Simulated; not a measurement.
The system is NaPdO3.

```
CELL_PARAMETERS angstrom
3.99115 0.00000 0.00000
0.00000 3.99115 0.00000
0.00000 0.00000 3.99115
ATOMIC_POSITIONS crystal
Pd 0.50000 0.50000 0.50000
Na 0.00000 0.00000 0.00000
O 0.00000 0.50000 0.50000
O 0.50000 0.00000 0.50000
O 0.50000 0.50000 0.00000
```

The cell comes from a database or a generator and needn't be the stable form of this composition.

| Quantity | Value |
| --- | --- |
| Program | unnamed code |
| Task | relaxation of cell and atoms |
| Functional | r2SCAN |
| Dispersion | rVV10 |
| Potentials or basis | built-in PAW |
| Cutoff | 500 eV (not typed: the program's choice for these potentials) |
| k mesh | 7 × 7 × 7 |
| Occupations | fermi-dirac, width 0.05 eV |
| Spin | no spin polarisation |

At the start: volume 12.72 Å³/atom.

Question: How do energy, volume and symmetry change on relaxing?

Answer: It ends after 5 steps and the volume is 11.71 Å³/atom (-7.9 %); space group Pm-3m (No. 221, to 0.05 Å).

The path:
```csv
step,energy change (eV),largest force (eV/Å),volume (Å³)
1,0.0000,0.0000,63.58
2,-0.1502,0.0000,60.02
3,-0.1666,0.0000,58.22
4,-0.1672,0.0000,58.57
5,-0.1632,0.0000,58.57
```

Final structure:
```
CELL_PARAMETERS angstrom
3.88343 0.00000 0.00000
0.00000 3.88343 0.00000
0.00000 0.00000 3.88343
ATOMIC_POSITIONS crystal
Pd 0.50000 0.50000 0.50000
Na 0.00000 0.00000 0.00000
O 0.00000 0.50000 0.50000
O 0.50000 0.00000 0.50000
O 0.50000 0.50000 0.00000
```

Caveat: the plane-wave basis is chosen anew once the cell has moved, so the energies of steps on either side of that aren't comparable; an odd number of electrons without spin polarisation forces a metal; a magnetic or distorted state may lie lower; pairwise dispersion overbinds metals, which lowers pressure and volume; the PAW data sets come from PBE, with cores solved anew for the run's functional, which leaves a small shift of forces and pressure.

Run time: the run behind this (5 atoms in its input) took 24 s of wall time on 2 threads of Arm Neoverse V2, with a peak memory of 0.58 GiB. Launch command: `dft run input.yaml --threads 2 --pin off --max-ram 5632MiB --backend cpu --events-out ev --progress --plain --runs-dir out`. The host was shared, and the program was a development build.
